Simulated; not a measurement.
# NaCl: single points about a listed cell

Aim: see how energy, forces, stress and gap of NaCl answer to further strains and shifts, distortions that keep the symmetry, other functionals. Nothing is relaxed unless a step says so.

The COD cell was measured well above room temperature, so it is larger than a cold one.

Method: DFT PBE, scalar-relativistic, plane waves, PAW.

1 further run of the same task is left out (set aside as unsound or not needed).

## 1. The starting structure

The structure is cubic, space group Fm-3m (No. 225). The conventional cell has a = 5.663 Å, b = 5.663 Å, c = 5.663 Å, α = 90.00°, β = 90.00°, γ = 90.00°. Na (site symmetry m-3m) has 6 Cl at 2.83 Å as nearest neighbours. Around Cl (site symmetry m-3m) lie 6 Na at 2.83 Å.

Structure file:

```
CELL_PARAMETERS angstrom
0.00000 2.83175 2.83175
2.83175 0.00000 2.83175
2.83175 2.83175 0.00000
ATOMIC_POSITIONS crystal
Na 0.00000 0.00000 0.00000
Cl 0.50000 0.50000 0.50000
```

The structure comes from the Crystallography Open Database.

## 2. A change within the space group

What differs from the listed cell: strain xx, yy, zz, yz, xz, xy = +4.4, +4.4, +4.4, +0.0, +0.0, +0.0 %.

Contents of input.yaml:

```yaml
crystal:
  lattice:
    - [0.0, 2.95691335, 2.95691335]
    - [2.95691335, 0.0, 2.95691335]
    - [2.95691335, 2.95691335, 0.0]
  atoms:
    - { symbol: Na, position: [0.0, 0.0, 0.0] }
    - { symbol: Cl, position: [0.5, 0.5, 0.5] }
basis:
  ecutwfc: 420
kpoints:
  mp_grid: { grid: [8, 8, 8] }
hamiltonian:
  xc: pbe
scf:
  occupations: { method: gaussian, width: 0.02 }
output:
  forces: true
  stress: true
  eigenvalues: true
```

Standard output (excerpt; [...] marks lines left out):

```text
Warning: RAYON_NUM_THREADS=1 ignored (pool sized by the plan → 1); use --threads N
[...]
Pseudopotentials: kind: paw
Pseudopotential: Na, paw, valence charge 9, recommended cutoff 420 eV (normal), Na.paw
Pseudopotential: Cl, paw, valence charge 7, recommended cutoff 420 eV (normal), Cl.paw
Functional definition: PBE
[...]
Crystal: 2 atoms, lattice volume = 51.707 Å³
Basis set: ecut = 420 eV, 965 PW (Γ), exchange–correlation on 60×60×60 points (8 copies of the dense FFT grid, shifted against one another)
Bands: 12, of which v1, the nominal top of the filled ones, is band 8 counted from 1 (7 counted from 0)
Symmetry: 48 space group operations
Space group: Fm-3m (ITA 225), of the structure as read, at distance tolerance 3.7e-5 Å
k-points: 29 of 512
[...]
SCF iter   1: F=—  HF=-2569.516018 eV  |F-HF|=—  |Δ(HF+E_count)|=         —  Δρ=6.52e-4  dr2=3.24e-4  ethr=1.77e-3  ⟨swp⟩=6.0  Hψ=2040  notcnv=0
[...]
SCF iter   7: F=-2569.515761 eV  HF=-2569.515761 eV  |F-HF|=6.90e-8  |Δ(HF+E_count)|=   9.93e-8  Δρ=1.05e-5  dr2=9.22e-8  ethr=6.25e-10  ⟨swp⟩=2.6  Hψ=1160  notcnv=0
[...]
SCF converged after 7 iterations
Free energy (F): -2569.515761 eV
[...]
E sigma→0 (E₀):  -2569.515761 eV
Fermi energy:    2.425385 eV
[...]
--- Forces (eV/Å), atoms counted from 1 ---
  atom   1  Na    -0.00000000     0.00000000    -0.00000000
  atom   2  Cl     0.00000000    -0.00000000    -0.00000000
[...]
--- Stress (GPa, compression-positive) ---
       -2.055081      -0.000000      -0.000000
       -0.000000      -2.055081       0.000000
       -0.000000      -0.000000      -2.055081
  P = ⅓ Tr σ = -2.0551 GPa (-20.551 kbar)
--- Band table (eV; the first three rows and the last of 29) ---
  k-point 0: bands = ["-49.1012", "-21.0090", "-21.0090", "-21.0090", "-12.2586", "0.1210", "0.1210", "0.1210", "4.7297", "10.9887", "10.9887", "10.9887"]
[...]
```

Wall time 0.63 s (1 thread of an x86-64 CPU, shared host); peak memory 0.35 GiB.

## 3. Another functional, on a distorted cell: PBEsol

What differs from the listed cell: strain xx, yy, zz, yz, xz, xy = -1.4, -1.4, -1.4, +0.0, +0.0, +0.0 %.

Contents of input.yaml:

```yaml
crystal:
  lattice:
    - [0.0, 2.7913409275, 2.7913409275]
    - [2.7913409275, 0.0, 2.7913409275]
    - [2.7913409275, 2.7913409275, 0.0]
  atoms:
    - { symbol: Na, position: [0.0, 0.0, 0.0] }
    - { symbol: Cl, position: [0.5, 0.5, 0.5] }
basis:
  ecutwfc: 420
kpoints:
  mp_grid: { grid: [8, 8, 8] }
hamiltonian:
  xc: pbesol
scf:
  occupations: { method: gaussian, width: 0.02 }
output:
  forces: true
  stress: true
  eigenvalues: true
  populations: true
```

Standard output (excerpt; [...] marks lines left out):

```text
Warning: RAYON_NUM_THREADS=1 ignored (pool sized by the plan → 1); use --threads N
[...]
[... 3 set-up lines as earlier in the session ...]
Functional definition: PBEsol
[...]
Crystal: 2 atoms, lattice volume = 43.498 Å³
Basis set: ecut = 420 eV, 869 PW (Γ), exchange–correlation on 54×54×54 points (8 copies of the dense FFT grid, shifted against one another)
Bands: 12, of which v1, the nominal top of the filled ones, is band 8 counted from 1 (7 counted from 0)
[... 1 set-up line as earlier in the session ...]
Space group: Fm-3m (ITA 225), of the structure as read, at distance tolerance 3.5e-5 Å
k-points: 29 of 512
[...]
SCF iter   1: F=—  HF=-2540.289165 eV  |F-HF|=—  |Δ(HF+E_count)|=         —  Δρ=2.90e-3  dr2=3.96e-3  ethr=1.77e-3  ⟨swp⟩=6.0  Hψ=2040  notcnv=0
[...]
SCF iter   7: F=-2540.286275 eV  HF=-2540.286275 eV  |F-HF|=3.12e-9  |Δ(HF+E_count)|=   3.63e-8  Δρ=2.71e-6  dr2=5.75e-9  ethr=6.25e-10  ⟨swp⟩=4.0  Hψ=993  notcnv=0
[...]
SCF converged after 7 iterations
Free energy (F): -2540.286275 eV
[...]
E sigma→0 (E₀):  -2540.286275 eV
Fermi energy:    3.809517 eV
[...]
--- Forces (eV/Å), atoms counted from 1 ---
  atom   1  Na    -0.00000000     0.00000000    -0.00000000
  atom   2  Cl     0.00000000    -0.00000000     0.00000000
[...]
--- Stress (GPa, compression-positive) ---
        0.275465       0.000000      -0.000000
       -0.000000       0.275465       0.000000
       -0.000000       0.000000       0.275465
  P = ⅓ Tr σ = 0.2755 GPa (2.755 kbar)
--- Band table (eV; the first three rows and the last of 29) ---
  k-point 0: bands = ["-47.2384", "-19.3174", "-19.3174", "-19.3174", "-11.4282", "1.2846", "1.2846", "1.2846", "6.3344", "12.2066", "12.2066", "12.2066"]
[...]
--- Löwdin populations: 2 sites ---
  site symbol       q [e]
     0     Na      8.3094
     1     Cl      7.6505
  spilling = 0.002507 (of n_electrons = 16.000000)
```

Wall time 0.73 s (1 thread of an x86-64 CPU, shared host); peak memory 0.35 GiB.

Per atom:

```csv
atom,Löwdin electrons
Na1,8.31
Cl2,7.65
```

## 4. A change within a subgroup

What differs from the listed cell: strain xx, yy, zz, yz, xz, xy = -4.5, +4.5, +4.5, -1.4, -4.4, -4.4 %; atoms moved by 0.06 Å root mean square, at most 0.06 Å.

Contents of input.yaml:

```yaml
crystal:
  lattice:
    - [-0.249363905, 2.9178352, 2.9178352]
    - [2.5785632325, -0.1649494375, 2.8334207325]
    - [2.5785632325, 2.8334207325, -0.1649494375]
  atoms:
    - { symbol: Na, position: [0.012586907, 0.0020985975, 0.0020985975] }
    - { symbol: Cl, position: [0.487413093, 0.4979014025, 0.4979014025] }
basis:
  ecutwfc: 420
kpoints:
  mp_grid: { grid: [8, 8, 8] }
hamiltonian:
  xc: pbe
scf:
  occupations: { method: gaussian, width: 0.02 }
output:
  forces: true
  stress: true
  eigenvalues: true
```

Standard output (excerpt; [...] marks lines left out):

```text
Warning: RAYON_NUM_THREADS=1 ignored (pool sized by the plan → 1); use --threads N
[...]
[... 4 set-up lines as earlier in the session ...]
[...]
Crystal: 2 atoms, lattice volume = 47.114 Å³
Basis set: ecut = 420 eV, 919 PW (Γ), exchange–correlation on 60×54×54 points (8 copies of the dense FFT grid, shifted against one another)
Bands: 12, of which v1, the nominal top of the filled ones, is band 8 counted from 1 (7 counted from 0)
Symmetry: 2 space group operations
Space group: Cm (ITA 8), of the structure as read, at distance tolerance 3.6e-5 Å
k-points: 150 of 512 (time reversal used)
[...]
SCF iter   1: F=—  HF=-2569.493442 eV  |F-HF|=—  |Δ(HF+E_count)|=         —  Δρ=8.33e-4  dr2=4.36e-4  ethr=1.77e-3  ⟨swp⟩=6.0  Hψ=10597  notcnv=0
[...]
SCF iter   6: F=-2569.493241 eV  HF=-2569.493241 eV  |F-HF|=3.65e-8  |Δ(HF+E_count)|=   1.14e-8  Δρ=8.18e-6  dr2=5.48e-8  ethr=1.74e-10  ⟨swp⟩=2.0  Hψ=6278  notcnv=0
[...]
SCF converged after 6 iterations
Free energy (F): -2569.493241 eV
[...]
E sigma→0 (E₀):  -2569.493241 eV
Fermi energy:    3.309889 eV
[...]
--- Forces (eV/Å), atoms counted from 1 ---
  atom   1  Na    -0.02194573    -0.03529425    -0.03529425
  atom   2  Cl     0.02194591     0.03529103     0.03529103
[...]
--- Stress (GPa, compression-positive) ---
        2.193148       1.019087       1.019087
        1.019087      -1.013103       0.045775
        1.019087       0.045775      -1.013103
  P = ⅓ Tr σ = 0.0556 GPa (0.556 kbar)
--- Band table (eV; the first three rows and the last of 150) ---
  k-point 0: bands = ["-48.2761", "-20.1965", "-20.1887", "-20.1746", "-11.8001", "0.5288", "0.7788", "0.9918", "5.6280", "11.1693", "11.4069", "12.9814"]
[...]
```

It took 2.9 s on 1 thread of an x86-64 CPU, shared host; peak memory 0.44 GiB.

## 5. A distortion of lower symmetry

Against the listed cell: strain xx, yy, zz, yz, xz, xy = +0.0, +0.0, -3.8, -4.0, -4.0, +3.2 %.

Contents of input.yaml:

```yaml
crystal:
  lattice:
    - [-0.023616795, 2.719102985, 2.6101655625]
    - [2.719102985, -0.023616795, 2.6101655625]
    - [2.92202619, 2.92202619, -0.22654]
  atoms:
    - { symbol: Na, position: [0.0, 0.0, 0.0] }
    - { symbol: Cl, position: [0.5, 0.5, 0.5] }
basis:
  ecutwfc: 420
kpoints:
  mp_grid: { grid: [8, 8, 8] }
hamiltonian:
  xc: pbe
scf:
  occupations: { method: gaussian, width: 0.02 }
output:
  forces: true
  stress: true
  eigenvalues: true
```

Standard output (excerpt; [...] marks lines left out):

```text
Warning: RAYON_NUM_THREADS=1 ignored (pool sized by the plan → 1); use --threads N
[...]
[... 4 set-up lines as earlier in the session ...]
[...]
Crystal: 2 atoms, lattice volume = 43.512 Å³
Basis set: ecut = 420 eV, 851 PW (Γ), exchange–correlation on 54×54×60 points (8 copies of the dense FFT grid, shifted against one another)
Bands: 12, of which v1, the nominal top of the filled ones, is band 8 counted from 1 (7 counted from 0)
Symmetry: 4 space group operations
Space group: C2/m (ITA 12), of the structure as read, at distance tolerance 3.5e-5 Å
k-points: 150 of 512
[...]
SCF iter   1: F=—  HF=-2569.502454 eV  |F-HF|=—  |Δ(HF+E_count)|=         —  Δρ=1.01e-3  dr2=6.11e-4  ethr=1.77e-3  ⟨swp⟩=6.0  Hψ=10590  notcnv=0
[...]
SCF iter   7: F=-2569.502332 eV  HF=-2569.502332 eV  |F-HF|=5.07e-8  |Δ(HF+E_count)|=   1.13e-7  Δρ=1.00e-5  dr2=7.06e-8  ethr=6.25e-10  ⟨swp⟩=2.9  Hψ=6007  notcnv=0
[...]
SCF converged after 7 iterations
Free energy (F): -2569.502332 eV
[...]
E sigma→0 (E₀):  -2569.502332 eV
Fermi energy:    4.035391 eV
[...]
--- Forces (eV/Å), atoms counted from 1 ---
  atom   1  Na     0.00000000     0.00000000     0.00000000
  atom   2  Cl    -0.00000000     0.00000000     0.00000000
[...]
--- Stress (GPa, compression-positive) ---
        0.994072      -0.940933       1.213413
       -0.940933       0.994072       1.213413
        1.213413       1.213413       3.038604
  P = ⅓ Tr σ = 1.6756 GPa (16.756 kbar)
--- Band table (eV; the first three rows and the last of 150) ---
  k-point 0: bands = ["-47.5451", "-19.4620", "-19.4611", "-19.4448", "-11.3630", "1.0552", "1.5183", "1.5701", "6.5007", "11.5775", "12.7533", "13.1770"]
[...]
```

Wall time 1.8 s (1 thread of an x86-64 CPU, shared host); peak memory 0.41 GiB.

## 6. Summary of results

| step | case | energy (meV/atom) | pressure (GPa) | largest force (eV/Å) | gap on the mesh (eV) |
| --- | --- | --- | --- | --- | --- |
| 2 | a change within the space group | +0.0 | -2.1 | 0.00 | 4.61 |
| 3 | another functional, on a distorted cell: PBEsol | n/a | 0.3 | 0.00 | 5.05 |
| 4 | a change within a subgroup | +11.3 | 0.1 | 0.05 | 4.64 |
| 5 | a distortion of lower symmetry | +6.7 | 1.7 | 0.00 | 4.93 |

Energies are counted from step 2, with the smearing taken to zero. Other atoms or functionals have another zero of energy (n/a). 

Among the distorted cells of the listed formula and level the largest force, 0.05 eV/Å, comes in step 4, shared by 2 atoms. Among the distorted cells of the listed formula and level the gap runs from 4.61 eV to 4.93 eV.

These are semilocal Kohn-Sham gaps, which aren't the measured quantity. Such gaps usually fall short of the measured ones.
